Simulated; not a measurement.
# NiS2 (Pa-3): probes of nuclei, edges and cores, part 2 of 4

Aim: for NiS2 (Pa-3) in the cell below, make these runs: field gradients and densities at the nuclei; the cell as listed in the source, atoms relaxed; band edges over the zone; levels beside the band edges.

DFT PBE+U (U_eff = 6.2 eV on Ni 3d), scalar-relativistic, plane waves, PAW. The steps go on from the part before.

### Step 3. The cell as listed in the source

The input, input.yaml:

```yaml
crystal:
  lattice:
    - [5.6873, 0.0, 0.0]
    - [0.0, 5.6873, 0.0]
    - [0.0, 0.0, 5.6873]
  atoms:
    - { symbol: Ni, position: [0.0, 0.0, 0.0], spin: 1.67 }
    - { symbol: Ni, position: [0.5, 0.0, 0.5], spin: 1.67 }
    - { symbol: Ni, position: [0.5, 0.5, 0.0], spin: -1.67 }
    - { symbol: Ni, position: [0.0, 0.5, 0.5], spin: -1.67 }
    - { symbol: S, position: [0.396849518, 0.3957793463, 0.3972725799] }
    - { symbol: S, position: [0.103150482, 0.6042206537, 0.8972725799] }
    - { symbol: S, position: [0.8968495775, 0.1042205202, 0.6027272687] }
    - { symbol: S, position: [0.6031504225, 0.8957794798, 0.1027272687] }
    - { symbol: S, position: [0.603150482, 0.6042206537, 0.6027274201] }
    - { symbol: S, position: [0.896849518, 0.3957793463, 0.1027274201] }
    - { symbol: S, position: [0.1031504225, 0.8957794798, 0.3972727313] }
    - { symbol: S, position: [0.3968495775, 0.1042205202, 0.8972727313] }
basis:
  ecutwfc: 420
  ecutrho_ratio: 4
kpoints:
  mp_grid: { grid: [4, 4, 4] }
hamiltonian:
  xc: pbe
  hubbard:
    sites:
      - { species: Ni, l: d, u_eff: 6.2, starting_ns: start.occupation_matrices }
    ns_hold: { iters: 6 }
scf:
  occupations: { method: gaussian, width: 0.05 }
  lower_state_search: "off"
output:
  forces: true
  stress: true
  eigenvalues: true
  populations: true
  efg:
    contact_densities: true
    quadrupole_moments_barn: { S: -0.0694, Ni: 0.162 }
magnetization:
  spin_polarized: true
relax:
  f_tol: 0.01
  max_steps: 40
```

The open shells start from the occupation matrices of the run at the neighbouring geometry (file start.occupation_matrices).

On the command line:

```sh
dft run input.yaml --threads 8 --pin off --max-ram 22528MiB --backend cpu --events-out ev --progress --plain --runs-dir out
```

Output:

```text
Warning: output.stress: scf.convergence.dr2_threshold = 1e-7 eV (the SCF's general default) is looser than the 1.2e-9 eV advised for a printed stress (1e-10 eV for each atom of the cell: 12). What an SCF threshold leaves in a stress goes as its square root, and in the free energy as the threshold itself, and one threshold admits the most on a small cell: of the crystals measured, under no hybrid functional and no lock of the moments, on runs that ended without the residual-converged pass, on stresses that held no estimate of that error, the worst erred by over 100 MPa in a component at 1e-7 eV an atom and by under 5 at 1e-10. Every solve of this run answers to scf.convergence.dr2_threshold, and the tensor of one is reported: a single SCF on the reported geometry and on this run's grids (its basis.xc_grid and basis.ecutrho_ratio typed), with scf.convergence.dr2_threshold at 1.2e-9 eV or tighter, prints it and tightens no other solve. Else set scf.convergence.dr2_threshold to 1.2e-9 eV or tighter. The threshold is an SCF's pass mark: one that does not reach it within its budget of iterations ends unconverged, or closes short of it on a stop that the run arms, and scf.convergence.dr2_threshold's page says what that costs each kind of run
Warning: RAYON_NUM_THREADS=8 ignored (pool sized by the plan → 8); use --threads N
Ni: projections on atomic orbitals take those of the free atom [Ne] 3s2 3p6 3d8 4s2, of charge +0.00 (hamiltonian.pseudopotentials.projection_atoms); the dataset's partial waves leave at most 1.6e-6 of an orbital's norm unspanned inside its sphere
S: projections on atomic orbitals take those of the free atom [Ne] 3s2 3p4, of charge +0.00 (hamiltonian.pseudopotentials.projection_atoms); the dataset's partial waves leave at most 1.6e-7 of an orbital's norm unspanned inside its sphere
hamiltonian.hubbard.sites[].starting_ns: atoms 0, 1, 2, 3 take their starting occupation matrices from start.occupation_matrices, whose run converged (SHA-256 )
Engine: dft, aarch64-unknown-linux-gnu
Pseudopotentials: kind: paw
Pseudopotential: Ni, paw, valence charge 18, recommended cutoff 420 eV (normal), Ni.paw
Pseudopotential: S, paw, valence charge 6, recommended cutoff 420 eV (normal), S.paw
Functional definition: PBE
  parameter kappa = 0.804
  parameter beta = 0.06672455060314922
  exchange = pbe_x(kappa = kappa, mu = beta*pi^2/3)
  correlation = pbe_c(beta = beta)
Crystal: 12 atoms, lattice volume = 183.958 Å³
Basis set: ecut = 420 eV, 3695 PW (Γ), exchange–correlation on 80×80×80 points (8 copies of the dense FFT grid, shifted against one another)
Bands: 77, of which v1, the nominal top of the filled ones, is band 60 counted from 1 (59 counted from 0)
Symmetry: 4 space group operations
Space group: P21/c (ITA 14), of the structure as read, at distance tolerance 5.7e-5 Å
Magnetic group: BNS 61.436 (UNI 534), of the structure as read, at distance tolerance 5.7e-5 Å
k-points: 30 of 64
Non-local potential: Ni, projectors of the file, l = 0: 3, l = 1: 2, l = 2: 3, l = 3: 1
Non-local potential: S, projectors of the file, l = 0: 2, l = 1: 2, l = 2: 2
PAW form: soft (Blöchl's): semilocal exchange-correlation on the pseudo side does not see the compensation charge
PAW one-centre angular grid: Ni, 590 points (default); XC on 64 Gauss nodes
PAW one-centre angular grid: S, 110 points (default); XC on 64 Gauss nodes
Initial density: superposition of atomic densities (chi_scale 0.1, normalization cell, long waves kept (reshape's long-wave potential 0.00 eV rms))
Starting moments: Σ|m| = 6.68 μB on 4 of 12 sites
Starting magnetic order: altermagnet, d-wave, planar spin-momentum locking; spin-degenerate planes through Γ normal to [0 1 0], [1 0 0] of the run's lattice
Initial wavefunctions: pseudopotential atomic-orbital guess
Functional: x = pbe(κ = 0.804, μ = 0.2195149727645171), c = pbe(β = 0.06672455060314922)
SCF iter   1: F=—  HF=-30572.651495 eV  |F-HF|=—  |Δ(HF+E_count)|=         —  Δρ=8.58e-2 (↑8.58e-2 ↓8.57e-2)  dr2=3.50e1  dr2_m=3.78e0  M=0.000 μB ∫|m|=4.206 μB  β_m=0.30  ethr=3.10e-3  ⟨swp⟩=5.5  Hψ=16661  notcnv=0  defer=182
preconditioner: auto → Resta (q_TF=auto, 2.541 Å⁻¹)  ε∞=6.7  [insulator: Δε(μ)=0.053 eV  Ē_g=10.786 eV  σ=0.050 eV  W_gap=0.53  n_scr=56 (ndim 8)  ℏωp=25.7 eV  f_vac=0.000  D(μ)=5.33/eV (n_scr^D=32)  ε∞_Penn≈6.7]
spin=Collinear: Resta preconditioning applied to the charge; magnetization (m = ρ↑ − ρ↓) channel mixes plain (no charge-response kernel on spin).
SCF iter   2: F=—  HF=-30570.181149 eV  |F-HF|=—  |Δ(HF+E_count)|=    2.47e0  Δρ=4.79e-2 (↑4.79e-2 ↓4.79e-2)  dr2=4.03e0  dr2_m=1.33e0  M=0.000 μB ∫|m|=6.816 μB  β_m=1.00  ethr=3.10e-3  ⟨swp⟩=3.2  Hψ=9883  notcnv=0  defer=540
SCF iter   3: F=—  HF=-30569.388660 eV  |F-HF|=—  |Δ(HF+E_count)|=   7.92e-1  Δρ=2.10e-2 (↑2.10e-2 ↓2.10e-2)  dr2=1.17e0  dr2_m=1.68e-2  M=0.000 μB ∫|m|=6.794 μB  β_m=0.30  ethr=3.10e-3  ⟨swp⟩=2.1  Hψ=7915  notcnv=0  defer=540
SCF iter   4: F=—  HF=-30569.905515 eV  |F-HF|=—  |Δ(HF+E_count)|=   5.17e-1  Δρ=1.51e-2 (↑1.50e-2 ↓1.51e-2)  dr2=9.74e-1  dr2_m=3.30e-2  M=-0.000 μB ∫|m|=6.650 μB  β_m=0.30  ethr=9.73e-4  ⟨swp⟩=2.4  Hψ=8101  notcnv=0  defer=540
SCF iter   5: F=—  HF=-30569.938805 eV  |F-HF|=—  |Δ(HF+E_count)|=   3.33e-2  Δρ=6.89e-3 (↑6.80e-3 ↓6.89e-3)  dr2=1.61e-1  dr2_m=3.60e-2  M=0.000 μB ∫|m|=6.970 μB  β_m=1.00  ethr=8.12e-4  ⟨swp⟩=2.6  Hψ=7959  notcnv=0  defer=540
SCF iter   6: F=—  HF=-30570.006826 eV  |F-HF|=—  |Δ(HF+E_count)|=   6.80e-2  Δρ=2.19e-3 (↑2.19e-3 ↓2.16e-3)  dr2=2.26e-2  dr2_m=3.79e-4  M=0.000 μB ∫|m|=6.967 μB  β_m=0.30  ethr=1.34e-4  ⟨swp⟩=2.8  Hψ=6490  notcnv=0  defer=540
SCF iter   7: F=—  HF=-30570.096956 eV  |F-HF|=—  |Δ(HF+E_count)|=   9.01e-2  Δρ=1.03e-3 (↑1.03e-3 ↓9.87e-4)  dr2=1.57e-3  dr2_m=1.06e-3  M=0.000 μB ∫|m|=6.947 μB  β_m=0.30  ethr=1.88e-5  ⟨swp⟩=2.0  Hψ=8012  notcnv=0  defer=540
Mixer restart at iter 7: flushing history
spin-set hold released at iteration 7 (site moments contracting): the magnetisation degrees of freedom join the quasi-Newton model from the next iteration; the mixer history was flushed
SCF iter   8: F=—  HF=-30570.151464 eV  |F-HF|=—  |Δ(HF+E_count)|=         —  Δρ=9.19e-4 (↑9.12e-4 ↓9.19e-4)  dr2=1.41e-3  dr2_m=9.71e-4  M=0.000 μB ∫|m|=6.942 μB  β_m=0.30  ethr=1.31e-6  ⟨swp⟩=2.0  Hψ=8056  notcnv=0  defer=540
SCF iter   9: F=—  HF=-30570.178930 eV  |F-HF|=—  |Δ(HF+E_count)|=   2.75e-2  Δρ=8.08e-4 (↑8.08e-4 ↓8.08e-4)  dr2=1.17e-3  dr2_m=7.98e-4  M=0.000 μB ∫|m|=6.938 μB  β_m=0.65  ethr=1.18e-6  ⟨swp⟩=2.0  Hψ=7980  notcnv=0  defer=540
SCF iter  10: F=—  HF=-30570.206938 eV  |F-HF|=—  |Δ(HF+E_count)|=   2.80e-2  Δρ=3.05e-4 (↑2.81e-4 ↓3.05e-4)  dr2=1.96e-4  dr2_m=1.10e-4  M=0.000 μB ∫|m|=6.928 μB  β_m=0.82  ethr=9.77e-7  ⟨swp⟩=2.0  Hψ=8147  notcnv=0  defer=540
SCF iter  11: F=—  HF=-30570.206996 eV  |F-HF|=—  |Δ(HF+E_count)|=   5.71e-5  Δρ=1.18e-4 (↑1.18e-4 ↓6.11e-5)  dr2=3.50e-5  dr2_m=4.05e-6  M=0.000 μB ∫|m|=6.927 μB  β_m=0.91  ethr=1.64e-7  ⟨swp⟩=2.0  Hψ=7526  notcnv=0  defer=540
SCF iter  12: F=—  HF=-30570.207038 eV  |F-HF|=—  |Δ(HF+E_count)|=   4.22e-5  Δρ=2.64e-4 (↑2.64e-4 ↓1.41e-4)  dr2=1.87e-4  dr2_m=8.87e-6  M=0.000 μB ∫|m|=6.929 μB  β_m=0.66  ethr=2.92e-8  ⟨swp⟩=2.0  Hψ=7679  notcnv=0  defer=540  recentre
SCF iter  13: F=—  HF=-30570.207005 eV  |F-HF|=—  |Δ(HF+E_count)|=   3.25e-5  Δρ=3.38e-5 (↑3.25e-5 ↓3.38e-5)  dr2=1.58e-6  dr2_m=7.67e-7  M=0.000 μB ∫|m|=6.928 μB  β_m=0.83  ethr=2.08e-9  ⟨swp⟩=10.0  Hψ=25087  notcnv=0
SCF iter  14: F=—  HF=-30570.207019 eV  |F-HF|=—  |Δ(HF+E_count)|=   1.32e-5  Δρ=4.02e-5 (↑3.22e-5 ↓4.02e-5)  dr2=4.57e-6  dr2_m=3.47e-7  M=0.000 μB ∫|m|=6.928 μB  β_m=0.92  ethr=1.31e-9  ⟨swp⟩=5.0  Hψ=17722  notcnv=0
SCF iter  15: F=—  HF=-30570.207023 eV  |F-HF|=—  |Δ(HF+E_count)|=   4.12e-6  Δρ=6.32e-5 (↑3.41e-5 ↓6.32e-5)  dr2=1.06e-5  dr2_m=7.44e-7  M=0.000 μB ∫|m|=6.929 μB  β_m=0.73  ethr=1.31e-9  ⟨swp⟩=2.1  Hψ=7745  notcnv=0
SCF iter  16: F=-30570.207023 eV  HF=-30570.207024 eV  |F-HF|=1.04e-6  |Δ(HF+E_count)|=   1.01e-6  Δρ=2.17e-5 (↑1.49e-5 ↓2.17e-5)  dr2=1.47e-6  dr2_m=1.29e-7  M=0.000 μB ∫|m|=6.928 μB  ethr=1.31e-9  ⟨swp⟩=3.0  Hψ=17688  notcnv=0
SCF 1 converged in 16 iterations: F = -30570.207023 eV  dr2 = 1.47e-6
relax step   1: F+E_penalty+E_count = -30570.20702262 eV  Δ(F+E_penalty+E_count) = +0.000e0 eV  max|allowed force component| = 3.143e-1 eV/Å  Δτ_max = 0.0000 Å  (16 SCF iters, dr2 threshold 2.50e-6 eV, accepted)
[... 22 lines left out ...]
relax step   2: F+E_penalty+E_count = -30570.24046342 eV  Δ(F+E_penalty+E_count) = -3.344e-2 eV  max|allowed force component| = 6.090e-2 eV/Å  Δτ_max = 0.0134 Å  (14 SCF iters, dr2 threshold 6.18e-6 eV, accepted)
[... 19 lines left out ...]
relax step   3: F+E_penalty+E_count = -30570.24184648 eV  Δ(F+E_penalty+E_count) = -1.383e-3 eV  max|allowed force component| = 6.655e-3 eV/Å  Δτ_max = 0.0031 Å  (15 SCF iters, dr2 threshold 2.32e-7 eV, accepted)
[... 10 lines left out ...]
relax step   4: F+E_penalty+E_count = -30570.24184649 eV  Δ(F+E_penalty+E_count) = -5.079e-9 eV  max|allowed force component| = 6.660e-3 eV/Å  Δτ_max = 0.0000 Å  (7 SCF iters, accepted)
[... 10 lines left out ...]
relax step   5: F+E_penalty+E_count = -30570.24186242 eV  Δ(F+E_penalty+E_count) = -1.593e-5 eV  max|allowed force component| = 1.153e-4 eV/Å  Δτ_max = 0.0004 Å  (7 SCF iters, accepted)
SCF converged after 7 iterations
Stability not checked: this state was not tested for a lower state beside it, because at the end of the SCF the Hubbard occupations were still held fixed (held_rows; see scf.lower_state_search)
Magnetization: 0.0000 μB (60.0000 up, 60.0000 down)
Absolute magnetization: 6.9220 μB (∫|ρ↑−ρ↓|, with the PAW one-centre terms)
Spin contamination: 3.7990 ħ² per cell (⟨S²⟩ above its minimum at these occupations)
Per-site moments (μB) at R_I (Å): [(1.4575263910581462, 0.9873025412625269), (1.4575263910581482, 0.9873025412625268), (-1.4575286130699134, 0.9873027939364489), (-1.4575286130699134, 0.9873027939364492), (-0.04053810361771398, 0.8539640492383818), (-0.0405381036177139, 0.853964049238382), (0.04053874408681264, 0.8539640859052643), (0.04053874408681255, 0.8539640859052635), (-0.04053810361771391, 0.8539640492383818), (-0.040538103617713594, 0.853964049238382), (0.04053874408681246, 0.8539640859052643), (0.04053874408681231, 0.8539640859052635)]
Free energy (F): -30570.241862 eV
Harris-Foulkes:  -30570.241862 eV  (|F-HF|=3.64e-11)
Internal energy: -30570.241862 eV  (E = F + TS)
E sigma→0 (E₀):  -30570.241862 eV
Fermi energy:    11.355873 eV
--- Per-component energies (eV) ---
  E_band       = -1664.109016
  E_kinetic    = 1974.957131
  E_local      = -19804.218065  (includes V_loc(G=0)·N_el)
  E_nonlocal   = 2787.330276
  E_hartree    = 8374.975566
  E_xc         = -1113.529068
  E_vxc        = -1133.848724  (∫ρ·V_xc dr)
  E_hubbard    = 6.104916  (on-site DFT+U / exact-exchange correction)
  E_vhub       = -93.068027  (the Hubbard potential's part of the band-sum identity)
  E_paw        = -11326.601819  (= ΣΔE_a)
  E_vpaw       = -2145.214464  (= ΣTr[D̂ρ^β])
  E_aug_tail   = 0.001846  (compensation charges beyond the density's cutoff)
  E_ewald      = -11469.262644
  E_smearing   = -0.000000  (= −TS)
  E_closure    = 0.000000  (closes the sum)
  Σ components = -30570.241862   (vs F -30570.241862, Δ=0.00e0)
  E_U(N_0), held occupations = 6.104204292 eV
--- Specified on-site occupations, and those of the state reported ---
  electrons in the specified blocks: 33.7853 specified, 33.9604 found
  site 1 (l=d) ↓: largest change of an orbital's occupation 0.0356; electrons 3.4780 specified, 3.5333 found; spectral distance 0.0461
  site 0 (l=d) ↓: largest change of an orbital's occupation 0.0356; electrons 3.4780 specified, 3.5333 found; spectral distance 0.0461
  site 2 (l=d) ↑: largest change of an orbital's occupation 0.0356; electrons 3.4780 specified, 3.5333 found; spectral distance 0.0461
  site 3 (l=d) ↑: largest change of an orbital's occupation 0.0356; electrons 3.4780 specified, 3.5333 found; spectral distance 0.0461
  site 1 (l=d) ↑: largest change of an orbital's occupation 0.0030; electrons 4.9683 specified, 4.9568 found; spectral distance 0.0052
  site 0 (l=d) ↑: largest change of an orbital's occupation 0.0030; electrons 4.9683 specified, 4.9568 found; spectral distance 0.0052
  site 2 (l=d) ↓: largest change of an orbital's occupation 0.0030; electrons 4.9683 specified, 4.9568 found; spectral distance 0.0052
  site 3 (l=d) ↓: largest change of an orbital's occupation 0.0030; electrons 4.9683 specified, 4.9568 found; spectral distance 0.0052
--- Forces (eV/Å), atoms counted from 1 ---
  atom   1  Ni    -0.00000000     0.00000000    -0.00000000
  atom   2  Ni    -0.00000000     0.00000000     0.00000000
  atom   3  Ni     0.00000000     0.00000000     0.00000000
  atom   4  Ni     0.00000000     0.00000000     0.00000000
  atom   5  S     -0.00004925    -0.00006317     0.00011449
  atom   6  S      0.00004925     0.00006317     0.00011449
  atom   7  S     -0.00004605     0.00006572    -0.00011527
  atom   8  S      0.00004605    -0.00006572    -0.00011527
  atom   9  S      0.00004925     0.00006317    -0.00011449
  atom  10  S     -0.00004925    -0.00006317    -0.00011449
  atom  11  S      0.00004605    -0.00006572     0.00011527
  atom  12  S     -0.00004605     0.00006572     0.00011527
  max |Σ_I F_I| component: 0.00e0 eV/Å
--- Stress (GPa, compression-positive) ---
        6.587152       0.000000       0.000000
        0.000001       6.627610       0.000000
        0.000000       0.000000       6.356530
  P = ⅓ Tr σ = 6.5238 GPa (65.238 kbar)
--- PAW observables at the nuclei: V_zz in 10²¹ V/m², potentials from the cell's mean, atoms counted from 1 ---
  atom   1  Ni V_zz =    -1.630151   η = 0.5814   by run symmetry: allowed   C_q = -6.3855 MHz
            electrostatic potential = -3568.371713 V   contact ρ = 130395.340095 e/Å³   contact ρ_s (e/Å³): all electrons -1.421468, valence +2.812551
  atom   2  Ni V_zz =    -1.630151   η = 0.5814   by run symmetry: allowed   C_q = -6.3855 MHz
            electrostatic potential = -3568.371713 V   contact ρ = 130395.340095 e/Å³   contact ρ_s (e/Å³): all electrons -1.421468, valence +2.812551
  atom   3  Ni V_zz =    -1.630148   η = 0.5814   by run symmetry: allowed   C_q = -6.3855 MHz
            electrostatic potential = -3568.371648 V   contact ρ = 130395.340147 e/Å³   contact ρ_s (e/Å³): all electrons +1.421473, valence -2.812553
  atom   4  Ni V_zz =    -1.630148   η = 0.5814   by run symmetry: allowed   C_q = -6.3855 MHz
            electrostatic potential = -3568.371648 V   contact ρ = 130395.340147 e/Å³   contact ρ_s (e/Å³): all electrons +1.421473, valence -2.812553
  atom   5  S  V_zz =   +21.375201   η = 0.0847   by run symmetry: allowed   C_q = -35.8694 MHz
            electrostatic potential = -1635.369231 V   contact ρ = 19769.912318 e/Å³   contact ρ_s (e/Å³): all electrons -0.685884, valence -0.691581
  atom   6  S  V_zz =   +21.375201   η = 0.0847   by run symmetry: allowed   C_q = -35.8694 MHz
            electrostatic potential = -1635.369231 V   contact ρ = 19769.912318 e/Å³   contact ρ_s (e/Å³): all electrons -0.685884, valence -0.691581
  atom   7  S  V_zz =   +21.375201   η = 0.0847   by run symmetry: allowed   C_q = -35.8694 MHz
            electrostatic potential = -1635.369231 V   contact ρ = 19769.912319 e/Å³   contact ρ_s (e/Å³): all electrons +0.685890, valence +0.691587
  atom   8  S  V_zz =   +21.375201   η = 0.0847   by run symmetry: allowed   C_q = -35.8694 MHz
            electrostatic potential = -1635.369231 V   contact ρ = 19769.912319 e/Å³   contact ρ_s (e/Å³): all electrons +0.685890, valence +0.691587
  atom   9  S  V_zz =   +21.375201   η = 0.0847   by run symmetry: allowed   C_q = -35.8694 MHz
            electrostatic potential = -1635.369231 V   contact ρ = 19769.912318 e/Å³   contact ρ_s (e/Å³): all electrons -0.685884, valence -0.691581
  atom  10  S  V_zz =   +21.375201   η = 0.0847   by run symmetry: allowed   C_q = -35.8694 MHz
            electrostatic potential = -1635.369231 V   contact ρ = 19769.912318 e/Å³   contact ρ_s (e/Å³): all electrons -0.685884, valence -0.691581
  atom  11  S  V_zz =   +21.375201   η = 0.0847   by run symmetry: allowed   C_q = -35.8694 MHz
            electrostatic potential = -1635.369231 V   contact ρ = 19769.912319 e/Å³   contact ρ_s (e/Å³): all electrons +0.685890, valence +0.691587
  atom  12  S  V_zz =   +21.375201   η = 0.0847   by run symmetry: allowed   C_q = -35.8694 MHz
            electrostatic potential = -1635.369231 V   contact ρ = 19769.912319 e/Å³   contact ρ_s (e/Å³): all electrons +0.685890, valence +0.691587
--- Band table (eV; the first three rows and the last of 60) ---
  k-point 0 ↑: bands = ["-94.3180", "-94.3180", "-92.4664", "-92.4664", "-54.7600", "-54.7600", "-54.7197", "-54.7197", "-54.6011", "-54.6011", "-52.9168", "-52.9168", "-52.9005", "-52.9004", "-52.8490", "-52.8490", "-6.0059", "-4.7193", "-4.6416", "-4.5818", "-1.3229", "-1.2889", "-1.2472", "-0.3522", "2.9815", "3.0738", "3.1691", "3.2583", "4.0191", "4.1084", "4.3153", "4.5642", "4.5690", "4.7383", "4.7717", "4.7743", "4.8066", "4.8575", "4.8942", "5.2658", "5.2776", "5.4881", "5.5090", "5.5632", "5.5775", "5.5949", "5.6427", "5.7274", "5.7446", "6.8049", "6.8353", "7.0167", "7.2906", "7.3414", "7.3481", "8.3725", "8.8490", "9.5815", "9.9517", "10.9024", "12.0487", "12.1107", "12.4140", "12.8573", "13.1197", "13.7316", "13.7627", "13.7867", "15.6968", "16.7654", "16.7921", "16.8027", "17.3147", "17.4319", "17.4326", "18.0719", "18.1052"]
[... 3 lines left out ...]
Occupation matrices written to <dir>
--- Relaxed structure (5 steps of the walk, 5 accepted, 0 SCFs on fresh bases) ---
  F+E_penalty+E_count = -30570.24186242 eV   max|allowed force component| = 1.153e-4 eV/Å
  atoms:
    - { symbol: Ni, position: [-4.765891426887559e-21, -2.541808761006698e-20, 1.5886304756291862e-20] }
    - { symbol: Ni, position: [0.5, -2.541808761006698e-20, 0.5] }
    - { symbol: Ni, position: [0.5, 0.5, 1.5886304756291862e-20] }
    - { symbol: Ni, position: [-4.765891426887559e-21, 0.5, 0.5] }
    - { symbol: S, position: [0.39510618000633024, 0.3939836391341642, 0.39567811603927405] }
    - { symbol: S, position: [0.10489381999366987, 0.6060163608658359, 0.8956781160392739] }
    - { symbol: S, position: [0.895106112481824, 0.1060162730577912, 0.6043219189340824] }
    - { symbol: S, position: [0.604893887518176, 0.893983726942209, 0.10432191893408221] }
    - { symbol: S, position: [0.6048938199936699, 0.6060163608658359, 0.6043218839607261] }
    - { symbol: S, position: [0.8951061800063301, 0.3939836391341642, 0.10432188396072592] }
    - { symbol: S, position: [0.10489388751817601, 0.893983726942209, 0.39567808106591773] }
    - { symbol: S, position: [0.39510611248182403, 0.1060162730577912, 0.895678081065918] }
--- Löwdin populations: 12 sites ---
  site symbol       q [e]    m [muB]
     0     Ni     17.1348     1.4022
     1     Ni     17.1348     1.4022
     2     Ni     17.1348    -1.4022
     3     Ni     17.1348    -1.4022
     4      S      6.2994    -0.0821
     5      S      6.2994    -0.0821
     6      S      6.2994     0.0821
     7      S      6.2994     0.0821
     8      S      6.2994    -0.0821
     9      S      6.2994    -0.0821
    10      S      6.2994     0.0821
    11      S      6.2994     0.0821
  spilling = 0.008879 (of n_electrons = 120.000000)
```

It took 71 s on 8 threads of Arm Neoverse V1, shared host; peak memory 1.5 GiB.

How the relaxation went:

```csv
step,energy from step 1 (meV/atom),largest force component (eV/Å)
1,0.0,0.314
2,-2.8,0.061
3,-2.9,0.007
4,-2.9,0.007
5,-2.9,0.000
```

Step 1 is the start. The run keeps the 4 symmetry operations that it found, so it can't reach a distortion that breaks them.

Read off: volume 15.330 Å³/atom, pressure 6.52 GPa, gap on the mesh 0.70 eV, moments in the atoms' spheres Ni 1.46, -1.46 μB.

```csv
site,Vzz (10²¹ V/m²),η,isotope,CQ (MHz)
Ni1,-1.630,0.58,61Ni,-6.39
Ni2,-1.630,0.58,61Ni,-6.39
Ni3,-1.630,0.58,61Ni,-6.39
Ni4,-1.630,0.58,61Ni,-6.39
S5,21.375,0.08,33S,-35.87
S6,21.375,0.08,33S,-35.87
S7,21.375,0.08,33S,-35.87
S8,21.375,0.08,33S,-35.87
S9,21.375,0.08,33S,-35.87
S10,21.375,0.08,33S,-35.87
S11,21.375,0.08,33S,-35.87
S12,21.375,0.08,33S,-35.87
```

[end of part 2 of 4]
